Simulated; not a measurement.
# GdNbO4 (C2/c): melt, quench and glass, part 2 of 4

Aim: pack the atoms of GdNbO4 (C2/c) at random at 1.22 times the crystal's volume, melt them at 3794 K, quench, and relax to a glass.

DFT PBE, scalar-relativistic, plane waves, PAW.

### Step 7. Snapshots as a file

Positions (Å) and forces (eV/Å):

```xyz
18
Lattice="6.587 0.000 0.000 0.000 6.587 0.000 0.000 0.000 6.587" Properties=species:S:1:pos:R:3:forces:R:3 pbc="T T T" time_fs=80.0 T=3838 dE=6.6009
Gd    3.858    5.122    0.846    0.889   -0.460    0.969
Gd    5.307    5.837    4.246    0.313    1.158    2.300
Gd    2.557    0.511    6.214   -1.584    3.344   -3.193
Nb    5.530    2.739    2.924    0.569   -2.479   -1.627
Nb   -0.277    3.322    6.235    5.588    0.319    1.744
Nb    2.316    4.301    3.879   -5.295    2.758    2.495
O     5.025    3.098    4.987    0.387    0.542   -1.577
O     2.124    6.225    1.373    0.860   -0.821   -1.165
O     5.796    2.174    1.049    0.572   -0.633    1.874
O     0.886    2.794    3.504   -2.574    1.354   -1.401
O     1.733    2.502    5.846   -2.267    1.716    0.829
O     5.800    4.430    1.538    0.345   -0.471    1.084
O     3.666    3.759    2.826    2.203   -0.898   -1.501
O     3.321    4.989    5.290    1.518   -0.300    0.917
O     0.362    5.135    5.796   -1.002   -1.774   -1.199
O     4.501    0.926    3.271    2.337    2.499   -0.764
O     4.853    0.466   -0.221   -1.848   -2.237   -1.546
O     2.045    6.132    3.548   -1.012   -3.615    1.760
18
Lattice="6.587 0.000 0.000 0.000 6.587 0.000 0.000 0.000 6.587" Properties=species:S:1:pos:R:3:forces:R:3 pbc="T T T" time_fs=160.0 T=4160 dE=8.4668
Gd    3.903    4.981    1.296    2.599   -0.537   -1.755
Gd    5.055    5.745    4.146   -0.040    0.730   -1.226
Gd    2.830    0.785    6.073   -1.213    0.972    1.140
Nb    5.516    2.396    2.738    3.725    1.641    1.407
Nb   -0.172    3.435    5.863    0.973   -7.291    7.193
Nb    2.119    4.636    4.642    6.084   -3.275   -6.292
O     5.144    2.770    4.928   -1.832   -1.218   -5.114
O     2.109    5.677    1.034   -1.063    2.954   -2.833
O     5.451    2.930    0.852   -0.409   -0.481    0.874
O     0.669    2.138    3.568   -3.081    0.400   -1.660
O     1.565    2.681    6.264   -1.361    0.540   -1.201
O     6.187    4.732    2.214   -2.085    0.311    3.038
O     3.204    4.189    3.029    0.284   -2.177    1.633
O     3.579    4.267    5.557    1.970    1.724    2.813
O     0.464    4.934    5.201   -4.870    5.968    0.336
O     4.462    0.919    2.551    0.620   -0.600    0.585
O     4.886    0.489   -0.645   -0.741   -2.042   -0.640
O     2.463    6.274    4.046    0.441    2.381    1.701
18
Lattice="6.587 0.000 0.000 0.000 6.587 0.000 0.000 0.000 6.587" Properties=species:S:1:pos:R:3:forces:R:3 pbc="T T T" time_fs=240.0 T=4554 dE=5.0802
Gd    3.646    5.058    1.581   -1.916    1.003   -0.462
Gd    5.037    5.795    4.246    0.487    3.411    0.835
Gd    3.176    0.915    6.424   -1.611    0.486    0.089
Nb    5.804    2.474    2.827   -1.393   -4.820    2.654
Nb   -0.396    3.140    6.263    2.695   -1.516   -5.711
Nb    2.191    4.199    4.801   -1.311    2.626   -4.502
O     5.246    1.882    4.950    1.231    2.511    0.452
O     1.821    5.982    0.659    2.979   -0.106   -0.182
O     5.344    3.541    1.197   -0.762   -2.531   -2.765
O     0.672    1.453    2.946   -1.381    2.157   -0.345
O     1.332    2.230    6.275   -3.403    3.058   -0.432
O     5.888    4.539    2.811    0.302   -0.840    2.720
O     2.785    3.448    3.121   -0.293    1.002    2.138
O     3.422    3.843    5.970    2.602   -0.530    1.770
O     0.200    4.833    5.232    0.609   -3.811    1.645
O     4.528    0.942    2.280    1.133    1.671    0.458
O     4.802   -0.346   -0.162   -0.264   -1.436    0.246
O     2.765    6.021    4.142    0.295   -2.336    1.393
18
Lattice="6.587 0.000 0.000 0.000 6.587 0.000 0.000 0.000 6.587" Properties=species:S:1:pos:R:3:forces:R:3 pbc="T T T" time_fs=320.0 T=3132 dE=5.5475
Gd    3.755    5.337    1.610   -1.590   -0.112   -3.129
Gd    4.865    6.201    4.341    4.310    3.346    0.139
Gd    2.867    1.202    6.501   -0.257    0.515    0.519
Nb    5.491    2.750    2.914    4.131   -3.184   -4.508
Nb   -0.362    3.383    5.709   -2.671    0.896    4.907
Nb    2.338    4.271    4.813    2.977    1.889   -1.135
O     5.535    1.936    4.813   -1.972   -0.282   -1.488
O     2.199    5.778    0.108   -0.687   -0.708    0.191
O     5.826    3.195    1.033   -0.776    0.926   -0.858
O     0.813    2.343    3.033   -4.772   -0.468   -0.887
O     0.976    2.264    6.146    2.333    1.078   -0.441
O     5.077    4.655    3.002    2.496   -1.979    0.791
O     2.990    3.660    3.191   -0.634    0.436    1.247
O     3.670    3.321    5.952   -1.311   -0.090   -0.629
O     0.575    4.496    4.156   -1.704   -0.340    3.582
O     4.207    1.077    2.079    0.830    0.234    0.289
O     5.072   -1.056   -0.383    0.801   -0.941    1.500
O     2.861    6.173    4.307   -1.504   -1.216   -0.092
18
Lattice="6.587 0.000 0.000 0.000 6.587 0.000 0.000 0.000 6.587" Properties=species:S:1:pos:R:3:forces:R:3 pbc="T T T" time_fs=400.0 T=3051 dE=6.1376
Gd    3.929    5.186    1.521    2.186   -1.259   -2.072
Gd    4.700    6.383    4.513    0.403    1.943   -0.311
Gd    2.386    1.477    6.904    0.157   -1.071    1.260
Nb    5.244    2.463    2.527    2.412   -2.567   -2.425
Nb   -0.440    3.617    5.455   -3.990   -1.665    2.612
Nb    2.319    4.683    5.018    4.836   -0.420    5.204
O     4.847    2.338    4.455    1.176   -1.573    1.087
O     2.362    5.729    0.578   -4.350    1.038   -2.650
O     5.654    3.151    0.648   -0.136   -1.492   -0.614
O     0.343    1.846    2.771   -1.146   -0.451   -0.369
O     1.195    3.067    6.051   -0.870   -0.066   -1.343
O     5.462    4.219    2.827    1.390    2.961    2.542
O     3.161    4.225    3.325   -1.432    1.121    3.318
O     3.288    3.548    6.462    1.226    0.682   -1.561
O     0.797    4.538    4.261   -4.550    1.631   -2.756
O     4.215    0.747    1.477    0.845    2.666    2.279
O     5.527   -1.274   -0.389   -0.373    1.146   -2.409
O     2.478    7.040    5.021    2.214   -2.624   -1.792
18
Lattice="6.587 0.000 0.000 0.000 6.587 0.000 0.000 0.000 6.587" Properties=species:S:1:pos:R:3:forces:R:3 pbc="T T T" time_fs=480.0 T=3822 dE=8.0391
Gd    3.935    5.096    1.597   -0.198    0.419   -0.369
Gd    5.109    6.626    4.272   -1.605   -1.143    0.838
Gd    2.002    1.466    6.878    0.784   -2.752   -0.954
Nb    5.417    2.235    2.214   -2.642   -2.796    1.057
Nb   -0.931    3.814    5.376    2.722   -3.130   -1.528
Nb    2.192    4.802    5.077   -1.725    3.502    0.683
O     5.365    1.972    4.561    2.512    0.619    0.347
O     1.230    5.841    0.087    2.734   -1.122    0.115
O     5.965    3.567    0.952    0.452   -3.445    0.539
O    -0.418    0.406    2.293   -0.731    2.162   -0.412
O     1.512    2.949    5.476   -4.332    1.294   -0.513
O     4.537    3.485    3.236    0.376    3.010   -0.851
O     2.643    5.181    3.214    0.144   -0.352    1.403
O     3.639    3.371    5.690    1.812    1.723    1.724
O     0.375    5.430    4.470   -2.024   -3.321   -0.551
O     3.576    1.218    2.225    2.122    0.934   -2.016
O     5.205   -1.429   -0.272   -2.217    5.511   -0.058
O     2.881    6.859    5.200    1.817   -1.113    0.545
```

### Step 8. The quench, with velocities drawn anew

The input, input.yaml:

```yaml
crystal:
  lattice:
    - [6.5870585797, 0.0, 0.0]
    - [0.0, 6.5870585797, 0.0]
    - [0.0, 0.0, 6.5870585797]
  atoms:
    - { symbol: Gd, position: [0.597401136, 0.7736584872, 0.2424913731], spin: 7.51 }
    - { symbol: Gd, position: [0.7756003274, 0.0059319505, 0.6485492189], spin: 7.51 }
    - { symbol: Gd, position: [0.3039107488, 0.2226267903, 0.0441458446], spin: 7.51 }
    - { symbol: Nb, position: [0.8223627651, 0.3392268785, 0.3360939573] }
    - { symbol: Nb, position: [0.8586632358, 0.5789764212, 0.8162122174] }
    - { symbol: Nb, position: [0.3327087033, 0.7290643571, 0.7708145105] }
    - { symbol: O, position: [0.8145157234, 0.2993255921, 0.6924845456] }
    - { symbol: O, position: [0.1867204707, 0.8866676029, 0.0132830182] }
    - { symbol: O, position: [0.9055949716, 0.5414984232, 0.1445864761] }
    - { symbol: O, position: [0.9364924791, 0.0615926934, 0.3481021662] }
    - { symbol: O, position: [0.2295571182, 0.4476462004, 0.8313340829] }
    - { symbol: O, position: [0.6887994785, 0.5290194069, 0.4912991095] }
    - { symbol: O, position: [0.4011669873, 0.7866076903, 0.4878619968] }
    - { symbol: O, position: [0.552403316, 0.5117786392, 0.8638432257] }
    - { symbol: O, position: [0.0569721586, 0.8242968921, 0.6786665606] }
    - { symbol: O, position: [0.5428636149, 0.184951335, 0.337786572] }
    - { symbol: O, position: [0.7901723481, 0.7830753772, 0.9586373011] }
    - { symbol: O, position: [0.4374390586, 0.0412853029, 0.7894264382] }
basis:
  ecutwfc: 420
kpoints:
  mp_grid: { grid: [1, 1, 1] }
hamiltonian:
  xc: pbe
scf:
  occupations: { method: gaussian, width: 0.1 }
  lower_state_search: "off"
  convergence: { dr2_threshold: 1.0e-06 }
output:
  forces: true
  stress: true
  eigenvalues: true
  populations: true
magnetization:
  spin_polarized: true
md:
  timestep: 2.0
  n_steps: 240
  ensemble: nvt_langevin
  friction: 0.04
  temperature: 3794
  initial_velocities: maxwell_boltzmann
  seed: 193448
  temperature_schedule: [{ n_steps: 240, end_temperature: 300 }]
```

Run with:

```console
dft run input.yaml --threads 8 --pin off --max-ram 14336MiB --backend cpu --events-out ev --progress --plain --runs-dir out
```

Log, cut to the lines that bear on the results:

```text
Warning: md: disabling space-group detection — thermal motion breaks the input geometry's symmetry, so no spatial operation reduces the k-mesh or symmetrises the density; time reversal is kept, so that k and −k are solved as one point where they differ and the mesh holds both, and exact [...]
Warning: scf.convergence.dr2_threshold = 1e-6 eV is looser than this run's default, which is 1e-7 eV or tighter. The error in the forces grows as the threshold's square root, so leave the key out unless less accurate forces are enough
Warning: output.stress: scf.convergence.dr2_threshold = 1e-6 eV is looser than the 1.8e-9 eV advised for a printed stress (1e-10 eV for each atom of the cell: 18). What an SCF threshold leaves in a stress goes as its square root, and in the free energy as the threshold itself, and one [...]
Warning: RAYON_NUM_THREADS=8 ignored (pool sized by the plan → 8); use --threads N
[...]
md step     6: t =    12.00 fs  T =  3669.9 K (target 3713.9 K)  F+E_penalty+E_count = -48472.33931833 eV  E_kin = 8.538574 eV  P_inst = 9.1993 GPa  (13 SCF iters)
[...]
md step    12: t =    24.00 fs  T =  3454.8 K (target 3626.6 K)  F+E_penalty+E_count = -48476.01735383 eV  E_kin = 8.038239 eV  P_inst = 3.8744 GPa  (10 SCF iters)
[...]
md step    18: t =    36.00 fs  T =  2982.7 K (target 3539.2 K)  F+E_penalty+E_count = -48475.20590161 eV  E_kin = 6.939759 eV  P_inst = 4.7882 GPa  (10 SCF iters)
[...]
md step    24: t =    48.00 fs  T =  4592.9 K (target 3451.9 K)  F+E_penalty+E_count = -48477.49115078 eV  E_kin = 10.686217 eV  P_inst = 5.8260 GPa  (10 SCF iters)
md step    25: t =    50.00 fs  T =  4190.8 K (target 3437.3 K)  F+E_penalty+E_count = -48477.89704982 eV  E_kin = 9.750750 eV  P_inst = 5.1456 GPa  (10 SCF iters)
md step    26: t =    52.00 fs  T =  4496.2 K (target 3422.8 K)  F+E_penalty+E_count = -48478.01118436 eV  E_kin = 10.461264 eV  P_inst = 5.6809 GPa  (10 SCF iters)
```

### Step 9. The output, continued: quench, thermostat set-point from 3794 to 300 K

The log, continued, cut to the lines that bear on the results:

```text
md step    27: t =    54.00 fs  T =  3766.1 K (target 3408.2 K)  F+E_penalty+E_count = -48477.70970346 eV  E_kin = 8.762521 eV  P_inst = 5.8805 GPa  (10 SCF iters)
[...]
md step    57: t =   114.00 fs  T =  3397.3 K (target 2971.5 K)  F+E_penalty+E_count = -48476.61097844 eV  E_kin = 7.904448 eV  P_inst = 7.6846 GPa  (9 SCF iters)
[...]
md step   117: t =   234.00 fs  T =  2108.4 K (target 2098.0 K)  F+E_penalty+E_count = -48478.71336923 eV  E_kin = 4.905530 eV  P_inst = 3.0034 GPa  (9 SCF iters)
[...]
md step   147: t =   294.00 fs  T =  1859.5 K (target 1661.2 K)  F+E_penalty+E_count = -48481.55858119 eV  E_kin = 4.326360 eV  P_inst = 6.6399 GPa  (9 SCF iters)
md step   148: t =   296.00 fs  T =  1824.4 K (target 1646.6 K)  F+E_penalty+E_count = -48481.54966126 eV  E_kin = 4.244882 eV  P_inst = 7.2342 GPa  (9 SCF iters)
```

### Step 10. The log goes on: quench, thermostat set-point from 3794 to 300 K

The log, continued, cut to the lines that bear on the results:

```text
md step   149: t =   298.00 fs  T =  1698.7 K (target 1632.1 K)  F+E_penalty+E_count = -48481.57039977 eV  E_kin = 3.952324 eV  P_inst = 7.1424 GPa  (9 SCF iters)
[...]
md step   172: t =   344.00 fs  T =   868.5 K (target 1297.2 K)  F+E_penalty+E_count = -48481.55953400 eV  E_kin = 2.020741 eV  P_inst = 3.4359 GPa  (8 SCF iters)
[...]
     5     Nb     11.4923     0.0089
     6      O      6.6342     0.0044
     7      O      6.6631     0.0382
     8      O      6.6171     0.0093
     9      O      6.5420     0.0195
    10      O      6.6129     0.0033
    11      O      6.6546     0.0227
    12      O      6.5551     0.0038
    13      O      6.6023     0.0235
    14      O      6.5514     0.0092
    15      O      6.4911     0.0091
    16      O      6.5879     0.0136
    17      O      6.6244     0.0086
  spilling = 0.003967 (of n_electrons = 165.000000)
```

Run time: 4.6 min. Hardware: 8 threads of Arm Neoverse V2, shared host; peak memory 0.57 GiB.

### Step 11. The trajectory

One step in 13; energies are changes from step 0; msd is the mean square displacement from the start, the centre of mass held:

| time (fs) | T (K) | potential energy change (meV/atom) | pressure (GPa) | msd O (Å²) | msd Nb (Å²) | msd Gd (Å²) |
| --- | --- | --- | --- | --- | --- | --- |
| 0.0 | 3583 | 0.0 | 2.1 | 0.000 | 0.000 | 0.000 |
| 26.0 | 3636 | -185.5 | 4.3 | 0.231 | 0.032 | 0.019 |
| 52.0 | 4496 | -293.4 | 5.7 | 0.497 | 0.043 | 0.086 |
| 78.0 | 3569 | -283.1 | 7.5 | 0.564 | 0.128 | 0.108 |
| 104.0 | 3811 | -223.3 | 6.8 | 0.683 | 0.179 | 0.113 |
| 130.0 | 3086 | -219.0 | 6.3 | 0.906 | 0.181 | 0.166 |
| 156.0 | 2660 | -365.8 | 0.3 | 0.981 | 0.155 | 0.288 |
| 182.0 | 2256 | -341.0 | 2.7 | 1.213 | 0.270 | 0.314 |
| 208.0 | 3301 | -392.5 | -0.9 | 1.381 | 0.418 | 0.222 |
| 234.0 | 2108 | -332.4 | 3.0 | 1.451 | 0.450 | 0.251 |
| 260.0 | 2299 | -458.6 | 2.6 | 1.504 | 0.534 | 0.325 |
| 286.0 | 2260 | -469.8 | 5.2 | 1.518 | 0.638 | 0.373 |
| 312.0 | 1208 | -480.3 | 2.8 | 1.276 | 0.736 | 0.381 |
| 338.0 | 972 | -459.6 | 2.8 | 1.307 | 0.742 | 0.419 |
| 364.0 | 1204 | -537.0 | 2.8 | 1.253 | 0.677 | 0.410 |
| 390.0 | 1434 | -577.8 | 4.7 | 1.190 | 0.637 | 0.397 |
| 416.0 | 1038 | -571.5 | 6.7 | 1.196 | 0.539 | 0.395 |
| 442.0 | 649 | -606.3 | 4.8 | 1.104 | 0.473 | 0.401 |
| 468.0 | 413 | -626.6 | 2.6 | 1.176 | 0.403 | 0.358 |
| 480.0 | 406 | -636.8 | 3.6 | 1.191 | 0.398 | 0.335 |

time (fs), T (K) and a bar:
```
      0.0       3583 ############################
     20.0       3180 ########################
     42.0       2818 #####################
     62.0       3164 ########################
     84.0       3245 #########################
    104.0       3811 ##############################
    126.0       3242 #########################
    146.0       2678 ####################
    166.0       2719 ####################
    188.0       2512 ###################
    208.0       3301 ##########################
    230.0       2228 ################
    250.0       2088 ###############
    272.0       1803 ############
    292.0       2069 ###############
    314.0       1353 ########
    334.0       1452 #########
    354.0       1260 ########
    376.0       1261 ########
    396.0       1082 ######
    418.0        994 #####
    438.0        598 ##
    460.0        470 #
    480.0        406
```

Pair distribution over the second half of the run:

| r (Å) | g O–O | g Gd–O | g Nb–O |
| --- | --- | --- | --- |
| 0.68 | 0.00 | 0.00 | 0.00 |
| 0.84 | 0.00 | 0.00 | 0.00 |
| 1.00 | 0.00 | 0.00 | 0.00 |
| 1.16 | 0.00 | 0.00 | 0.00 |
| 1.32 | 0.00 | 0.00 | 0.00 |
| 1.48 | 0.00 | 0.00 | 0.00 |
| 1.64 | 0.00 | 0.00 | 0.28 |
| 1.80 | 0.00 | 0.00 | 5.26 |
| 1.96 | 0.00 | 0.41 | 5.63 |
| 2.12 | 0.04 | 2.73 | 2.56 |
| 2.28 | 0.28 | 4.54 | 1.29 |
| 2.44 | 0.84 | 3.45 | 0.54 |
| 2.60 | 1.51 | 1.79 | 0.23 |
| 2.76 | 1.92 | 0.68 | 0.15 |
| 2.92 | 2.19 | 0.44 | 0.26 |
| 3.08 | 1.79 | 0.15 | 0.57 |
| 3.24 | 1.76 | 0.21 | 0.36 |

First peaks of g(r) that rise above 1 (not always the tallest), and, where a minimum follows, the mean number of second-named atoms round a first-named one up to the next minimum:

| pair | peak (Å) | height | minimum (Å) | neighbours |
| --- | --- | --- | --- | --- |
| O–O | 2.92 | 2.2 | - | - |
| Gd–O | 2.28 | 4.5 | - | - |
| Nb–O | 1.88 | 6.9 | 2.84 | 5.4 |

(Part 2 of 4 ends here.)
